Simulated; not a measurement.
# BGeH₄+ (singlet): one geometry, many settings

What do other methods and options give for BGeH₄+ (singlet) at this geometry, and how long do they take?

Computed with an electronic-structure code, Gaussian basis. Level: the settings change from run to run.

10 further runs of the same task are left out: 5 that didn't finish, 5 set aside as unsound or not needed.

## Step 1: What is computed

The geometry is a PBE0/def2-TZVP stationary point (not a proven minimum) of the parent state, kept for this charge and spin. No spin-orbit coupling is included. The filled d shell of Ge may be among the frozen orbitals whatever the setting's name suggests; the logs give the count.

6 atoms, charge 1, spin multiplicity 1.

Atoms are counted from 1 here; the program's logs count them from 0.

Bond lengths: Ge1–B2 1.974 Å, Ge1–H3 1.536 Å, Ge1–H4 1.536 Å, B2–H5 1.193 Å, B2–H6 1.193 Å. Angles: B2–Ge1–H3 125.2°, B2–Ge1–H4 125.2°, H3–Ge1–H4 109.7°, Ge1–B2–H5 119.1°, Ge1–B2–H6 119.1°, H5–B2–H6 121.9°.

## Step 2: CISD/def2-mTZVP

The input, in.yaml:

```yaml
crystal:
  periodic: [false, false, false]
  atoms:
    - {symbol: Ge, position_ang: [0.000000, 0.000000, 0.282333]}
    - {symbol: B, position_ang: [0.000000, 0.000000, -1.691224]}
    - {symbol: H, position_ang: [0.000000, 1.255258, 1.166980]}
    - {symbol: H, position_ang: [0.000000, -1.255258, 1.166980]}
    - {symbol: H, position_ang: [0.000000, 1.042369, -2.270633]}
    - {symbol: H, position_ang: [0.000000, -1.042369, -2.270633]}
basis:
  gaussian: {orbitals: def2-mTZVP}
total_charge: 1
correlation: {active_space: {ras: {orbitals: [5, 0, 47], electrons: 10, max_holes: 2, max_particles: 2}, fixed_orbitals: true}}
```

Run with:

```console
$ dft run in.yaml --threads 1 --pin off --events-out ev --progress --plain --max-ram 2393MiB
```

The log of the run:

```text
Functional definition: HF
  name "HF"
  cite "Fock, Z. Phys. 61, 126 (1930) doi:10.1007/BF01340294"
  parent pbe
  exchange = exact_x
  correlation = 0
659 factors; integrals over basis functions are off by at most 9.7e-4 eV
mean field evaluation 1: about -57198.4815 eV, gradient 1.5e1 eV
mean field evaluation 2: about -57198.5138 eV, gradient 1.5e1 eV
mean field evaluation 4: about -57199.4061 eV, gradient 1.7e0 eV
mean field evaluation 8: about -57199.4106 eV, gradient 4.6e-2 eV
mean field -57199.41064048 eV, -2102.0395698847 hartree, gradient 7.9e-7 eV, S^2 0.000000; 0 other end points of the search recorded, 0 dependent functions left out
reference -57199.41064048 eV, -2102.0395698847 hartree; 20, 20 occupied and 47, 47 virtual orbitals, 659 factors
state -57203.63410799 eV, -2102.1947794527 hartree
Total energy: -57203.63410799 eV, -2102.1947794527 hartree
```

Wall time 1.6 s (1 thread of Arm Neoverse V1, shared host).

From the report: 23,896 determinants.

## Step 3: MP2 on RHF/def2-SVP

Edit in.yaml of step 2 so:

```diff
@@ -10,4 +10,6 @@
 basis:
-  gaussian: {orbitals: def2-mTZVP}
+  gaussian: {orbitals: def2-SVP}
 total_charge: 1
-correlation: {active_space: {ras: {orbitals: [5, 0, 47], electrons: 10, max_holes: 2, max_particles: 2}, fixed_orbitals: true}}
+magnetization: {spin_polarized: false}
+correlation: {method: mp2, electrons: valence}
+output: {forces: true}
```

Launched as before.

The log of the run, cut to the lines that bear on the results:

```text
Functional definition: HF
  name "HF"
  cite "Fock, Z. Phys. 61, 126 (1930) doi:10.1007/BF01340294"
  parent pbe
[...]
666 factors; integrals over basis functions are off by at most 1.3e-3 eV
[...]
mean field -57191.71711036 eV, -2101.7568378674 hartree, gradient 6.9e-7 eV, S^2 0.000000; 0 other end points of the search recorded, 0 dependent functions left out
10 core orbitals not correlated: weight in the atoms' cores, before any rotation towards them, 1.000 or more for the frozen orbitals, at most 0.000 for the correlated occupied ones
reference -57191.71711036 eV, -2101.7568378674 hartree; 10, 10 occupied and 46, 46 virtual orbitals, 666 factors
second order -7.78881312 eV of doubles, -0.00000000 eV of singles
[...]
Total energy: -57199.50592347 eV, -2102.0430714700 hartree
Atom 0 at     0.000000     0.000000     0.282333 Å, force     0.000000     0.000000     2.913531 eV/Å
Atom 1 at     0.000000     0.000000    -1.691224 Å, force     0.000000    -0.000000    -2.433709 eV/Å
Atom 2 at     0.000000     1.255258     1.166980 Å, force    -0.000000    -0.195779    -0.293740 eV/Å
Atom 3 at     0.000000    -1.255258     1.166980 Å, force    -0.000000     0.195779    -0.293740 eV/Å
Atom 4 at     0.000000     1.042369    -2.270633 Å, force    -0.000000     0.034078     0.053828 eV/Å
Atom 5 at     0.000000    -1.042369    -2.270633 Å, force    -0.000000    -0.034078     0.053828 eV/Å
Dipole moment:    -0.000000    -0.000000    -0.066870 e Å
```

Run time: 1.2 s. Hardware: 1 thread of Arm Neoverse V1, shared host.

## Step 4: CISD/6-31G

Edit in.yaml of step 3 so:

```diff
@@ -10,6 +10,6 @@
 basis:
-  gaussian: {orbitals: def2-SVP}
+  gaussian: {orbitals: 6-31G}
 total_charge: 1
-magnetization: {spin_polarized: false}
-correlation: {method: mp2, electrons: valence}
-output: {forces: true}
+correlation: {active_space: {ras: {orbitals: [10, 0, 26], electrons: 20, max_holes: 2, max_particles: 2}, fixed_orbitals: true}}
+accuracy: high
+scf: {lower_state_search: off}
```

Launched as before.

The log of the run:

```text
Functional definition: HF
  name "HF"
  cite "Fock, Z. Phys. 61, 126 (1930) doi:10.1007/BF01340294"
  parent pbe
  exchange = exact_x
  correlation = 0
these checks for a lower state are left out or cut short: stability, starts, cluster_reference, orbital_swaps, neighbouring_geometries, increment
915 factors; integrals over basis functions are off by at most 4.4e-9 eV
mean field evaluation 1: about -57189.0277 eV, gradient 1.1e1 eV
mean field evaluation 2: about -57189.0576 eV, gradient 1.2e1 eV
mean field evaluation 4: about -57189.6511 eV, gradient 1.2e0 eV
mean field evaluation 8: about -57189.6534 eV, gradient 7.0e-4 eV
mean field -57189.65344267 eV, -2101.6809994787 hartree, gradient 2.2e-8 eV, S^2 0.000000; 0 other end points of the search recorded, 0 dependent functions left out
reference -57189.65344267 eV, -2101.6809994787 hartree; 20, 20 occupied and 26, 26 virtual orbitals, 915 factors
state -57196.31095131 eV, -2101.9256584085 hartree
Total energy: -57196.31095131 eV, -2101.9256584085 hartree
Checks for a lower state left out: stability, starts, cluster_reference, orbital_swaps, neighbouring_geometries, increment
```

Run time: 2.6 s. Hardware: 1 thread of Arm Neoverse V1, shared host.

From the report: 26,779 determinants.

## Step 5: CISD/def2-mTZVP

Edit in.yaml of step 4 so:

```diff
@@ -10,6 +10,5 @@
 basis:
-  gaussian: {orbitals: 6-31G}
+  gaussian: {orbitals: def2-mTZVP, point_charges: [{charge: -1.00, position_ang: [2.596, 0.250, -0.690]}]}
 total_charge: 1
-correlation: {active_space: {ras: {orbitals: [10, 0, 26], electrons: 20, max_holes: 2, max_particles: 2}, fixed_orbitals: true}}
-accuracy: high
-scf: {lower_state_search: off}
+correlation: {active_space: {ras: {orbitals: [5, 0, 47], electrons: 10, max_holes: 2, max_particles: 2}, fixed_orbitals: true}}
+output: {forces: true}
```

Launched as before.

The log of the run, cut to the lines that bear on the results:

```text
Functional definition: HF
  name "HF"
  cite "Fock, Z. Phys. 61, 126 (1930) doi:10.1007/BF01340294"
  parent pbe
[...]
659 factors; integrals over basis functions are off by at most 9.7e-4 eV
[...]
mean field -57205.43629869 eV, -2102.2610087395 hartree, gradient 1.2e-6 eV, S^2 0.000000; 0 other end points of the search recorded, 0 dependent functions left out
reference -57205.43629869 eV, -2102.2610087395 hartree; 20, 20 occupied and 47, 47 virtual orbitals, 659 factors
state -57209.60672210 eV, -2102.4142689729 hartree
[...]
Total energy: -57209.60672210 eV, -2102.4142689729 hartree
Atom 0 at     0.000000     0.000000     0.282333 Å, force     2.317778     0.293467     1.497933 eV/Å
Atom 1 at     0.000000     0.000000    -1.691224 Å, force     0.648758     0.085097    -2.403566 eV/Å
Atom 2 at     0.000000     1.255258     1.166980 Å, force    -0.131487     0.044232    -0.046725 eV/Å
Atom 3 at     0.000000    -1.255258     1.166980 Å, force    -0.067413    -0.089596    -0.036362 eV/Å
Atom 4 at     0.000000     1.042369    -2.270633 Å, force    -0.114942    -0.330814     0.218417 eV/Å
Atom 5 at     0.000000    -1.042369    -2.270633 Å, force    -0.055880     0.302390     0.190660 eV/Å
Dipole moment:     0.276050     0.035509    -0.107011 e Å
```

It took 4.1 s on 1 thread of Arm Neoverse V1, shared host; peak memory 0.37 GiB.

From the report: 77,316 determinants.

## Step 6: CCSDT on RHF/cc-pVDZ

Edit in.yaml of step 5 so:

```diff
@@ -10,5 +10,6 @@
 basis:
-  gaussian: {orbitals: def2-mTZVP, point_charges: [{charge: -1.00, position_ang: [2.596, 0.250, -0.690]}]}
+  gaussian: {orbitals: cc-pVDZ}
 total_charge: 1
-correlation: {active_space: {ras: {orbitals: [5, 0, 47], electrons: 10, max_holes: 2, max_particles: 2}, fixed_orbitals: true}}
+magnetization: {spin_polarized: false}
+correlation: {method: ccsdt, electrons: outside_noble_gas}
 output: {forces: true}
```

Launched as before.

The log of the run, cut to the lines that bear on the results:

```text
Functional definition: HF
  name "HF"
  cite "Fock, Z. Phys. 61, 126 (1930) doi:10.1007/BF01340294"
  parent pbe
[...]
1184 factors; integrals over basis functions are off by at most 2.2e-7 eV
[...]
mean field -57198.59276497 eV, -2102.0095135140 hartree, gradient 1.2e-6 eV, S^2 0.000000; 0 other end points of the search recorded, 0 dependent functions left out
15 core orbitals not correlated: weight in the atoms' cores, before any rotation towards them, 0.999 or more for the frozen orbitals, at most 0.000 for the correlated occupied ones
reference -57198.59276497 eV, -2102.0095135140 hartree; 5, 5 occupied and 41, 41 virtual orbitals, 1184 factors
second order -4.09555715 eV of doubles, -0.00000000 eV of singles
cycle   1  -4.87524034 eV  change   -7.8e-1 eV  update   6.7e-2
[...]
cycle  15  -5.27812117 eV  change    2.1e-8 eV  update   2.6e-7
[...]
Total energy: -57203.87088614 eV, -2102.2034808893 hartree
Atom 0 at     0.000000     0.000000     0.282333 Å, force     0.000000     0.000000     2.824575 eV/Å
Atom 1 at     0.000000     0.000000    -1.691224 Å, force    -0.000000    -0.000000    -2.580824 eV/Å
Atom 2 at     0.000000     1.255258     1.166980 Å, force    -0.000000     0.101663    -0.085277 eV/Å
Atom 3 at     0.000000    -1.255258     1.166980 Å, force    -0.000000    -0.101663    -0.085277 eV/Å
Atom 4 at     0.000000     1.042369    -2.270633 Å, force    -0.000000     0.183765    -0.036598 eV/Å
Atom 5 at     0.000000    -1.042369    -2.270633 Å, force     0.000000    -0.183765    -0.036598 eV/Å
Dipole moment:     0.000000    -0.000000    -0.072785 e Å
```

Wall time 37 s (1 thread of Arm Neoverse V1, shared host); peak memory 0.38 GiB.

From the report: correlation -5.2781 eV; T1 0.009; largest double amplitude 0.04.

## Step 7: The runs in one table

Where basis and cores are those of an earlier RCCSDT(Q)/cc-pVDZ run (-57203.8743 eV), and the state is the same kind, the miss against it is given.

```
                                  level         correlated  functions  energy (eV)  from RCCSDT(Q) (meV)   time
                        CISD/def2-mTZVP  outside noble gas         67  -57203.6341                        1.6 s
                    MP2 on RHF/def2-SVP            valence         66  -57199.5059                        1.2 s
                             CISD/6-31G            valence         46  -57196.3110                        2.6 s
CISD/def2-mTZVP (beside a point charge)  outside noble gas         67  -57209.6067                        4.1 s
                   CCSDT on RHF/cc-pVDZ  outside noble gas         61  -57203.8709                   3.4   37 s
```

## Step 8: Summary of results

| quantity | value |
| --- | --- |
| runs | 5 |
| quickest | MP2 on RHF/def2-SVP, 1.2 s |
| slowest | CCSDT on RHF/cc-pVDZ, 37 s |

Total energies in different bases, with other cores or another treatment of relativity can't be set against each other. CCSDT on RHF/cc-pVDZ took 30 times as long as MP2 on RHF/def2-SVP; the jobs differ in more than the method.
